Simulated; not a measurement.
# C6H11GeNSi: single points with varied inputs

How do the results and run time of C6H11GeNSi respond when the settings are drawn wide?

The runs use an electronic-structure code, Gaussian basis; the settings change from run to run.

## (1) The geometry

The structure was relaxed beforehand with PBE0-D4 in a triple-zeta def2 set.

20 atoms, charge 0, spin multiplicity 1.

Atoms are counted from 1 here; the program's logs count them from 0.

Bond lengths: Si1–N2 1.737 Å, Si1–H10 1.490 Å, Si1–H11 1.483 Å, Si1–H12 1.486 Å, N2–Ge3 1.860 Å, N2–C4 1.401 Å, Ge3–H13 1.532 Å, Ge3–H14 1.536 Å, Ge3–H15 1.539 Å, C4–C5 1.399 Å, C4–C9 1.398 Å, C5–C6 1.384 Å, C5–H16 1.085 Å, C6–C7 1.386 Å, C6–H17 1.084 Å, C7–C8 1.386 Å, C7–H18 1.083 Å, C8–C9 1.384 Å and more. Angles: N2–Si1–H10 113.1°, N2–Si1–H11 106.7°, N2–Si1–H12 110.4°, H10–Si1–H11 108.5°, H10–Si1–H12 107.9°, H11–Si1–H12 110.2°, Si1–N2–Ge3 120.8°, Si1–N2–C4 120.2°, Ge3–N2–C4 118.9°, N2–Ge3–H13 106.1°, N2–Ge3–H14 108.3°, N2–Ge3–H15 110.7°, H13–Ge3–H14 111.7°, H13–Ge3–H15 110.2°, H14–Ge3–H15 109.8°, N2–C4–C5 120.7°, N2–C4–C9 121.6°, C5–C4–C9 117.6° and more.

Coordinates:

```
Si   -1.2598   -1.4527    1.7605
N    -0.9056   -0.0117    0.8570
Ge   -1.8381    1.5654    1.1750
C     0.1103   -0.0157   -0.1075
C     1.0851   -1.0192   -0.1149
C     2.0840   -1.0367   -1.0725
C     2.1500   -0.0517   -2.0458
C     1.1932    0.9510   -2.0461
C     0.1863    0.9695   -1.0964
H    -0.2046   -1.7934    2.7557
H    -2.5279   -1.2008    2.4868
H    -1.4141   -2.6131    0.8448
H    -2.6299    1.3386    2.4665
H    -0.8202    2.7053    1.3267
H    -2.7960    1.8746    0.0102
H     1.0766   -1.7893    0.6495
H     2.8240   -1.8288   -1.0488
H     2.9351   -0.0652   -2.7918
H     1.2217    1.7296   -2.8001
H    -0.5617    1.7535   -1.1425
```

## (2) RPA/cc-pVTZ-DK

This run has correlated electrons set to all.

The input, in.yaml:

```yaml
crystal:
  periodic: [false, false, false]
  atoms:
    - {symbol: Si, position_ang: [-1.259841, -1.452749, 1.760541]}
    - {symbol: N, position_ang: [-0.905625, -0.011693, 0.856966]}
    - {symbol: Ge, position_ang: [-1.838107, 1.565370, 1.174961]}
    - {symbol: C, position_ang: [0.110321, -0.015718, -0.107499]}
    - {symbol: C, position_ang: [1.085141, -1.019190, -0.114949]}
    - {symbol: C, position_ang: [2.084017, -1.036744, -1.072468]}
    - {symbol: C, position_ang: [2.150031, -0.051695, -2.045820]}
    - {symbol: C, position_ang: [1.193213, 0.951007, -2.046144]}
    - {symbol: C, position_ang: [0.186276, 0.969528, -1.096397]}
    - {symbol: H, position_ang: [-0.204613, -1.793395, 2.755662]}
    - {symbol: H, position_ang: [-2.527948, -1.200803, 2.486806]}
    - {symbol: H, position_ang: [-1.414120, -2.613059, 0.844792]}
    - {symbol: H, position_ang: [-2.629855, 1.338603, 2.466506]}
    - {symbol: H, position_ang: [-0.820231, 2.705324, 1.326668]}
    - {symbol: H, position_ang: [-2.796038, 1.874565, 0.010183]}
    - {symbol: H, position_ang: [1.076616, -1.789303, 0.649549]}
    - {symbol: H, position_ang: [2.824027, -1.828762, -1.048811]}
    - {symbol: H, position_ang: [2.935060, -0.065162, -2.791845]}
    - {symbol: H, position_ang: [1.221723, 1.729647, -2.800098]}
    - {symbol: H, position_ang: [-0.561744, 1.753529, -1.142505]}
basis:
  gaussian: {orbitals: cc-pVTZ-DK}
hamiltonian: {xc: {name: PBE}}
correlation: {method: rpa, electrons: all}
```

On the command line:

```console
$ dft run in.yaml --threads 4 --pin off --events-out ev --progress --plain --max-ram 46080MiB --backend cuda --devices 0, --max-vram 37GiB
```

The program printed:

```text
Functional definition: PBE
  name "PBE"
  cite "Perdew, Burke & Ernzerhof, Phys. Rev. Lett. 77, 3865 (1996) doi:10.1103/PhysRevLett.77.3865"
  parent pbe
  parameter kappa = 0.804
  parameter beta = 0.06672455060314922
  exchange = pbe_x(kappa = kappa, mu = beta*pi^2/3)
  correlation = pbe_c(beta = beta)
2554 factors; integrals over basis functions are off by at most 1.3e-3 eV
mean field evaluation 1: about -72862.8394 eV, gradient 9.0e1 eV
mean field evaluation 2: about -72862.8054 eV, gradient 9.0e1 eV
mean field evaluation 4: about -72878.5147 eV, gradient 3.3e1 eV
mean field evaluation 8: about -72881.3456 eV, gradient 8.3e-1 eV
mean field evaluation 16: about -72881.3446 eV, gradient 3.6e-3 eV
mean field -72881.34456179 eV, -2678.3400118961 hartree, gradient 1.6e-6 eV, S^2 0.000000; 0 other end points of the search recorded, 0 dependent functions left out
reference -72785.88621999 eV, -2674.8319825391 hartree; 50, 50 occupied and 391, 391 virtual orbitals, 2554 factors
Total energy: -72862.70027403 eV, -2677.6548469587 hartree
Relativity: scalar
```

Run time: 6 s. Hardware: 1 × H100 (card shared with other runs) with 4 threads of AMD EPYC 7R13, shared host; peak host memory 2.2 GiB.

## (3) wB97/cc-pVDZ

Changes to in.yaml since step 2:

```diff
@@ -24,4 +24,4 @@
 basis:
-  gaussian: {orbitals: cc-pVTZ-DK}
-hamiltonian: {xc: {name: PBE}}
-correlation: {method: rpa, electrons: all}
+  gaussian: {orbitals: cc-pVDZ}
+hamiltonian: {xc: {name: wB97}}
+output: {forces: true}
```

On the command line:

```console
$ dft run in.yaml --threads 4 --pin off --events-out ev --progress --plain --max-ram 46080MiB --backend cpu
```

The program printed:

```text
Functional definition: wB97
  name "wB97"
  cite "Chai & Head-Gordon, J. Chem. Phys. 128, 084106 (2008) doi:10.1063/1.2834918"
  cite "Becke, J. Chem. Phys. 107, 8554 (1997) doi:10.1063/1.475007"
  parameter omega = 0.4/bohr
  parameter cx1 = 1.13116
  parameter cx2 = -2.74915
  parameter cx3 = 12.0900
  parameter cx4 = -5.71642
  parameter css1 = -2.55352
  parameter css2 = 11.8926
  parameter css3 = -26.9452
  parameter css4 = 17.0927
  parameter cos1 = 3.99051
  parameter cos2 = -17.0066
  parameter cos3 = 1.07292
  parameter cos4 = 8.88211
  # The coefficients of nought are those of the uniform gas.
  exchange = spin_sum(e_x_unif_sr(omega)*poly(b97_u_x, 1, cx1, cx2, cx3, cx4)) + exact_x_lr(omega)
  correlation = spin_sum(e_c_pw_same_spin*poly(b97_u_same, 1, css1, css2, css3, css4))
      + integral(e_c_pw_opposite_spin*poly(b97_u_opposite, 1, cos1, cos2, cos3, cos4))
2529 factors; their error is unknown
767 factors; integrals over basis functions are off by at most 1.7e-5 eV
mean field evaluation 1: about -72284.7813 eV, gradient 4.1e1 eV
mean field evaluation 2: about -72287.0787 eV, gradient 3.1e1 eV
mean field evaluation 4: about -72289.1950 eV, gradient 2.9e0 eV
mean field evaluation 8: about -72289.2192 eV, gradient 1.5e-1 eV
mean field evaluation 16: about -72289.1410 eV, gradient 5.2e-4 eV
mean field -72289.14095121 eV, -2656.5769306174 hartree, gradient 2.2e-5 eV, S^2 0.000000; 0 other end points of the search recorded, 0 dependent functions left out
the calculation of the forces begins
reference -72289.14093784 eV, -2656.5769301262 hartree; 50, 50 occupied and 148, 148 virtual orbitals, 2529 factors
Total energy: -72289.14093784 eV, -2656.5769301262 hartree
Atom 0 at    -1.259841    -1.452749     1.760541 Å, force    -0.147938    -0.620636     0.392674 eV/Å
Atom 1 at    -0.905625    -0.011693     0.856966 Å, force    -0.121108     0.526884    -0.087536 eV/Å
Atom 2 at    -1.838107     1.565370     1.174961 Å, force    -0.169681     0.296781     0.034592 eV/Å
Atom 3 at     0.110321    -0.015718    -0.107499 Å, force     0.073185    -0.010486    -0.062412 eV/Å
Atom 4 at     1.085141    -1.019190    -0.114949 Å, force    -0.016316    -0.046109     0.057351 eV/Å
Atom 5 at     2.084017    -1.036744    -1.072468 Å, force     0.073561    -0.047376    -0.027067 eV/Å
Atom 6 at     2.150031    -0.051695    -2.045820 Å, force     0.081222    -0.001415    -0.076346 eV/Å
Atom 7 at     1.193213     0.951007    -2.046144 Å, force     0.033656     0.047628    -0.072374 eV/Å
Atom 8 at     0.186276     0.969528    -1.096397 Å, force    -0.063029     0.044403     0.020047 eV/Å
Atom 9 at    -0.204613    -1.793395     2.755662 Å, force     0.155955    -0.049795     0.139928 eV/Å
Atom 10 at    -2.527948    -1.200803     2.486806 Å, force    -0.204799     0.026247     0.112936 eV/Å
Atom 11 at    -1.414120    -2.613059     0.844792 Å, force    -0.024467    -0.171442    -0.135167 eV/Å
Atom 12 at    -2.629855     1.338603     2.466506 Å, force     0.007209     0.018937    -0.009290 eV/Å
Atom 13 at    -0.820231     2.705324     1.326668 Å, force    -0.027010    -0.016092     0.001941 eV/Å
Atom 14 at    -2.796038     1.874565     0.010183 Å, force     0.020403     0.002266     0.029746 eV/Å
Atom 15 at     1.076616    -1.789303     0.649549 Å, force     0.022390    -0.274398     0.249766 eV/Å
Atom 16 at     2.824027    -1.828762    -1.048811 Å, force     0.268375    -0.286874     0.008329 eV/Å
Atom 17 at     2.935060    -0.065162    -2.791845 Å, force     0.285729    -0.005258    -0.272277 eV/Å
Atom 18 at     1.221723     1.729647    -2.800098 Å, force     0.010473     0.281948    -0.272635 eV/Å
Atom 19 at    -0.561744     1.753529    -1.142505 Å, force    -0.257810     0.284785    -0.032205 eV/Å
Dipole moment:    -0.084529     0.123622     0.044331 e Å
```

Run time: 9.5 s. Hardware: 4 threads of AMD EPYC 7R13, shared host.

Largest force 0.749 eV/Å, dipole 0.75 D.

## (4) r2SCANh/def2-TZVP

Set apart from the defaults: relativity set to scalar, the search for lower states set to off.

Changes to in.yaml since step 3:

```diff
@@ -24,4 +24,5 @@
 basis:
-  gaussian: {orbitals: cc-pVDZ}
-hamiltonian: {xc: {name: wB97}}
+  gaussian: {orbitals: def2-TZVP}
+hamiltonian: {xc: {name: r2SCANh}, pseudopotentials: {relativity: scalar}}
+scf: {lower_state_search: off}
 output: {forces: true}
```

On the command line:

```console
$ dft run in.yaml --threads 4 --pin off --events-out ev --progress --plain --max-ram 46080MiB --backend cuda --devices 0, --max-vram 37GiB
```

The program printed:

```text
Functional definition: r2SCANh
  name "r2SCANh"
  cite "Bursch, Neugebauer, Ehlert & Grimme, J. Chem. Phys. 156, 134105 (2022) doi:10.1063/5.0086040"
  cite "Furness, Kaplan, Ning, Perdew & Sun, J. Phys. Chem. Lett. 11, 8208 (2020) doi:10.1021/acs.jpclett.0c02405"
  cite "Furness, Kaplan, Ning, Perdew & Sun, J. Phys. Chem. Lett. 11, 9248 (2020) doi:10.1021/acs.jpclett.0c03077"
  parent r2scan
  parameter a = 0.1
  parameter k0 = 0.174
  parameter k1 = 0.065
  parameter a1 = 4.9479
  exchange = (1 - a)*r2scan_x(k0 = k0, k1 = k1, a1 = a1) + a*exact_x
  correlation = r2scan_c
these checks for a lower state are left out or cut short: stability, starts, cluster_reference, orbital_swaps, neighbouring_geometries, increment
2348 factors; their error is unknown
mean field evaluation 1: about -72755.4178 eV, gradient 7.9e1 eV
mean field evaluation 2: about -72733.8094 eV, gradient 1.2e2 eV
mean field evaluation 4: about -72768.7844 eV, gradient 1.5e1 eV
mean field evaluation 8: about -72769.3384 eV, gradient 3.4e-1 eV
mean field evaluation 16: about -72769.4160 eV, gradient 2.5e-3 eV
mean field -72769.41597210 eV, -2674.2267120929 hartree, gradient 5.6e-6 eV, S^2 0.000000; 0 other end points of the search recorded, 0 dependent functions left out
the calculation of the forces begins
reference -72769.41598772 eV, -2674.2267126671 hartree; 50, 50 occupied and 318, 318 virtual orbitals, 2348 factors
Total energy: -72769.41598772 eV, -2674.2267126671 hartree
Relativity: scalar
Atom 0 at    -1.259841    -1.452749     1.760541 Å, force    -0.040108    -0.018517     0.041235 eV/Å
Atom 1 at    -0.905625    -0.011693     0.856966 Å, force    -0.144816     0.079556     0.113344 eV/Å
Atom 2 at    -1.838107     1.565370     1.174961 Å, force    -0.042054     0.058797     0.023475 eV/Å
Atom 3 at     0.110321    -0.015718    -0.107499 Å, force     0.010774     0.034904    -0.013977 eV/Å
Atom 4 at     1.085141    -1.019190    -0.114949 Å, force     0.024116    -0.098051     0.062194 eV/Å
Atom 5 at     2.084017    -1.036744    -1.072468 Å, force     0.060311    -0.058324    -0.007143 eV/Å
Atom 6 at     2.150031    -0.051695    -2.045820 Å, force     0.069246    -0.002173    -0.063779 eV/Å
Atom 7 at     1.193213     0.951007    -2.046144 Å, force     0.006640     0.054517    -0.062249 eV/Å
Atom 8 at     0.186276     0.969528    -1.096397 Å, force    -0.062225     0.096370    -0.031840 eV/Å
Atom 9 at    -0.204613    -1.793395     2.755662 Å, force    -0.060633     0.015487    -0.051604 eV/Å
Atom 10 at    -2.527948    -1.200803     2.486806 Å, force     0.071830    -0.021371    -0.042386 eV/Å
Atom 11 at    -1.414120    -2.613059     0.844792 Å, force     0.011053     0.063172     0.051589 eV/Å
Atom 12 at    -2.629855     1.338603     2.466506 Å, force     0.135290     0.036189    -0.214239 eV/Å
Atom 13 at    -0.820231     2.705324     1.326668 Å, force    -0.157919    -0.187760    -0.027198 eV/Å
Atom 14 at    -2.796038     1.874565     0.010183 Å, force     0.148042    -0.053387     0.184005 eV/Å
Atom 15 at     1.076616    -1.789303     0.649549 Å, force     0.007828     0.038175    -0.044333 eV/Å
Atom 16 at     2.824027    -1.828762    -1.048811 Å, force    -0.035447     0.038800     0.000449 eV/Å
Atom 17 at     2.935060    -0.065162    -2.791845 Å, force    -0.040407     0.000554     0.038958 eV/Å
Atom 18 at     1.221723     1.729647    -2.800098 Å, force    -0.001674    -0.037773     0.036597 eV/Å
Atom 19 at    -0.561744     1.753529    -1.142505 Å, force     0.040153    -0.039166     0.006901 eV/Å
Dipole moment:    -0.078369     0.129101     0.035471 e Å
Checks for a lower state left out: stability, starts, cluster_reference, orbital_swaps, neighbouring_geometries, increment
```

Wall time 4.3 s (1 × H100 (card shared with other runs) with 4 threads of AMD EPYC 7R13, shared host).

Largest force 0.256 eV/Å, dipole 0.75 D.

## (5) PBE0/STO-3G

This run has relativity set to scalar.

Changes to in.yaml since step 4:

```diff
@@ -24,5 +24,4 @@
 basis:
-  gaussian: {orbitals: def2-TZVP}
-hamiltonian: {xc: {name: r2SCANh}, pseudopotentials: {relativity: scalar}}
-scf: {lower_state_search: off}
+  gaussian: {orbitals: STO-3G}
+hamiltonian: {xc: {name: PBE0}, pseudopotentials: {relativity: scalar}}
 output: {forces: true}
```

On the command line:

```console
$ dft run in.yaml --threads 4 --pin off --events-out ev --progress --plain --max-ram 46080MiB --backend cpu
```

The program printed:

```text
Functional definition: PBE0
  name "PBE0"
  cite "Adamo & Barone, J. Chem. Phys. 110, 6158 (1999) doi:10.1063/1.478522"
  cite "Perdew, Burke & Ernzerhof, Phys. Rev. Lett. 77, 3865 (1996) doi:10.1103/PhysRevLett.77.3865"
  parent pbe
  parameter a = 0.25
  parameter kappa = 0.804
  parameter beta = 0.06672455060314922
  exchange = (1 - a)*pbe_x(kappa = kappa, mu = beta*pi^2/3) + a*exact_x
  correlation = pbe_c(beta = beta)
938 factors; integrals over basis functions are off by at most 3.9e-5 eV
mean field evaluation 1: about -71900.9937 eV, gradient 2.7e1 eV
mean field evaluation 2: about -71901.9154 eV, gradient 2.2e1 eV
mean field evaluation 4: about -71903.2616 eV, gradient 1.0e0 eV
mean field evaluation 8: about -71903.1576 eV, gradient 2.0e-2 eV
mean field -71903.15759860 eV, -2642.3923040378 hartree, gradient 7.3e-5 eV, S^2 0.000000; 0 other end points of the search recorded, 0 dependent functions left out
the calculation of the forces begins
reference -71903.15762268 eV, -2642.3923049227 hartree; 50, 50 occupied and 23, 23 virtual orbitals, 938 factors
Total energy: -71903.15762268 eV, -2642.3923049227 hartree
Relativity: scalar
Atom 0 at    -1.259841    -1.452749     1.760541 Å, force    -0.351889    -1.519595     0.943032 eV/Å
Atom 1 at    -0.905625    -0.011693     0.856966 Å, force    -1.660730     2.293483     0.761212 eV/Å
Atom 2 at    -1.838107     1.565370     1.174961 Å, force    -0.037812     0.095914     0.011605 eV/Å
Atom 3 at     0.110321    -0.015718    -0.107499 Å, force    -0.301214    -0.042785     0.311662 eV/Å
Atom 4 at     1.085141    -1.019190    -0.114949 Å, force     0.434217    -0.613215     0.094891 eV/Å
Atom 5 at     2.084017    -1.036744    -1.072468 Å, force     0.145018    -0.261672     0.100140 eV/Å
Atom 6 at     2.150031    -0.051695    -2.045820 Å, force     0.320110    -0.017277    -0.293719 eV/Å
Atom 7 at     1.193213     0.951007    -2.046144 Å, force    -0.099037     0.269259    -0.142518 eV/Å
Atom 8 at     0.186276     0.969528    -1.096397 Å, force    -0.030418     0.577836    -0.483431 eV/Å
Atom 9 at    -0.204613    -1.793395     2.755662 Å, force    -0.691536     0.272747    -0.652740 eV/Å
Atom 10 at    -2.527948    -1.200803     2.486806 Å, force     0.850361    -0.200765    -0.501336 eV/Å
Atom 11 at    -1.414120    -2.613059     0.844792 Å, force     0.086024     0.764778     0.599303 eV/Å
Atom 12 at    -2.629855     1.338603     2.466506 Å, force     1.106827     0.338616    -1.795015 eV/Å
Atom 13 at    -0.820231     2.705324     1.326668 Å, force    -1.422325    -1.541420    -0.181650 eV/Å
Atom 14 at    -2.796038     1.874565     0.010183 Å, force     1.265090    -0.416819     1.597212 eV/Å
Atom 15 at     1.076616    -1.789303     0.649549 Å, force    -0.047977    -0.231535     0.215389 eV/Å
Atom 16 at     2.824027    -1.828762    -1.048811 Å, force     0.342785    -0.348031     0.005542 eV/Å
Atom 17 at     2.935060    -0.065162    -2.791845 Å, force     0.323417    -0.006563    -0.307656 eV/Å
Atom 18 at     1.221723     1.729647    -2.800098 Å, force     0.017528     0.341705    -0.345435 eV/Å
Atom 19 at    -0.561744     1.753529    -1.142505 Å, force    -0.248439     0.245340     0.063512 eV/Å
Dipole moment:    -0.296808     0.069016     0.268154 e Å
```

Wall time 1.8 s (4 threads of AMD EPYC 7R13, shared host).

Largest force 2.932 eV/Å, dipole 1.95 D.

## (6) B97/STO-3G

Set apart from the defaults: multiplicity 3, atoms shaken by 0.15 Å.

The input, in.yaml:

```yaml
crystal:
  periodic: [false, false, false]
  atoms:
    - {symbol: Si, position_ang: [-1.205758, -1.495313, 1.851492]}
    - {symbol: N, position_ang: [-1.006119, 0.172301, 0.865349]}
    - {symbol: Ge, position_ang: [-1.879068, 1.162659, 0.958504]}
    - {symbol: C, position_ang: [0.341170, 0.050375, -0.114066]}
    - {symbol: C, position_ang: [0.905071, -0.950744, -0.096440]}
    - {symbol: C, position_ang: [1.812842, -0.916119, -1.189338]}
    - {symbol: C, position_ang: [1.966336, -0.261532, -2.226420]}
    - {symbol: C, position_ang: [1.123629, 1.025194, -1.996688]}
    - {symbol: C, position_ang: [0.232385, 0.910121, -1.144555]}
    - {symbol: H, position_ang: [-0.329237, -2.128018, 2.810618]}
    - {symbol: H, position_ang: [-2.800945, -0.929225, 2.880040]}
    - {symbol: H, position_ang: [-1.516127, -2.700183, 0.669094]}
    - {symbol: H, position_ang: [-2.527829, 1.323838, 2.409585]}
    - {symbol: H, position_ang: [-0.708955, 2.563908, 1.234492]}
    - {symbol: H, position_ang: [-2.827263, 2.376742, 0.238597]}
    - {symbol: H, position_ang: [1.075655, -1.685949, 0.587115]}
    - {symbol: H, position_ang: [2.712656, -1.640683, -1.008845]}
    - {symbol: H, position_ang: [3.092877, -0.120730, -2.815900]}
    - {symbol: H, position_ang: [1.195776, 1.633220, -2.936756]}
    - {symbol: H, position_ang: [-0.373668, 1.782815, -1.087891]}
basis:
  gaussian: {orbitals: STO-3G}
magnetization: {spin_polarized: true, initial_magnetization: 2}
hamiltonian: {xc: {name: B97}}
output: {forces: true}
```

Same command.

The program printed:

```text
Functional definition: B97
  name "B97"
  cite "Becke, J. Chem. Phys. 107, 8554 (1997) doi:10.1063/1.475007"
  parameter cx = 0.1943
  parameter cx0 = 0.8094
  parameter cx1 = 0.5073
  parameter cx2 = 0.7481
  parameter css0 = 0.1737
  parameter css1 = 2.3487
  parameter css2 = -2.4868
  parameter cos0 = 0.9454
  parameter cos1 = 0.7471
  parameter cos2 = -4.5961
  exchange = spin_sum(e_x_unif_s*poly(b97_u_x, cx0, cx1, cx2)) + cx*exact_x
  correlation = spin_sum(e_c_pw_same_spin*poly(b97_u_same, css0, css1, css2))
      + integral(e_c_pw_opposite_spin*poly(b97_u_opposite, cos0, cos1, cos2))
939 factors; integrals over basis functions are off by at most 3.9e-5 eV
mean field evaluation 1: about -71353.5761 eV, gradient 1.4e2 eV
mean field evaluation 2: about -71270.5071 eV, gradient 1.1e2 eV
mean field evaluation 4: about -71417.4275 eV, gradient 2.0e1 eV
mean field evaluation 8: about -71422.7404 eV, gradient 1.3e0 eV
mean field evaluation 16: about -71422.6671 eV, gradient 3.5e-2 eV
mean field evaluation 32: about -71422.6672 eV, gradient 7.7e-5 eV
mean field -71422.66721678 eV, -2624.7346081941 hartree, gradient 1.9e-5 eV, S^2 2.020230; 3 other end points of the search recorded, 0 dependent functions left out
the calculation of the forces begins
reference -71422.66724035 eV, -2624.7346090603 hartree; 51, 49 occupied and 22, 24 virtual orbitals, 939 factors
Total energy: -71422.66724035 eV, -2624.7346090603 hartree
Atom 0 at    -1.205758    -1.495313     1.851492 Å, force    -5.989013    -0.362075    -1.009697 eV/Å
Atom 1 at    -1.006119     0.172301     0.865349 Å, force    16.011100   -18.885658    -2.095034 eV/Å
Atom 2 at    -1.879068     1.162659     0.958504 Å, force   -16.764569    20.699520     3.875321 eV/Å
Atom 3 at     0.341170     0.050375    -0.114066 Å, force   -15.792737    17.688955     6.523535 eV/Å
Atom 4 at     0.905071    -0.950744    -0.096440 Å, force    12.316571   -17.418496    -2.929387 eV/Å
Atom 5 at     1.812842    -0.916119    -1.189338 Å, force     5.564696   -12.735916     7.424705 eV/Å
Atom 6 at     1.966336    -0.261532    -2.226420 Å, force     4.129269    10.263310    -8.294635 eV/Å
Atom 7 at     1.123629     1.025194    -1.996688 Å, force     8.011979    -1.846122   -12.510960 eV/Å
Atom 8 at     0.232385     0.910121    -1.144555 Å, force    -5.647686     5.063865     3.211282 eV/Å
Atom 9 at    -0.329237    -2.128018     2.810618 Å, force     0.930317     0.447098    -0.049790 eV/Å
Atom 10 at    -2.800945    -0.929225     2.880040 Å, force     3.723406    -1.757025    -2.240458 eV/Å
Atom 11 at    -1.516127    -2.700183     0.669094 Å, force     0.639757     2.922239     2.737859 eV/Å
Atom 12 at    -2.527829     1.323838     2.409585 Å, force     0.314932    -0.148048    -1.273367 eV/Å
Atom 13 at    -0.708955     2.563908     1.234492 Å, force    -1.053865    -1.396589    -0.481597 eV/Å
Atom 14 at    -2.827263     2.376742     0.238597 Å, force     1.528524    -1.443554     0.503849 eV/Å
Atom 15 at     1.075655    -1.685949     0.587115 Å, force     0.592303    -2.303299     2.911577 eV/Å
Atom 16 at     2.712656    -1.640683    -1.008845 Å, force    -1.923915     0.441704    -0.178192 eV/Å
Atom 17 at     3.092877    -0.120730    -2.815900 Å, force    -4.238286    -0.879176     1.833602 eV/Å
Atom 18 at     1.195776     1.633220    -2.936756 Å, force    -0.678305     0.757344     1.467152 eV/Å
Atom 19 at    -0.373668     1.782815    -1.087891 Å, force    -1.674478     0.891924     0.574233 eV/Å
Dipole moment:    -0.203597    -0.029572     0.375092 e Å
```

Run time: 9 s. Hardware: 4 threads of AMD EPYC 7R13, shared host.

Largest force 26.917 eV/Å, dipole 2.05 D, ⟨S²⟩ 2.020.

[end of part 1 of 2]
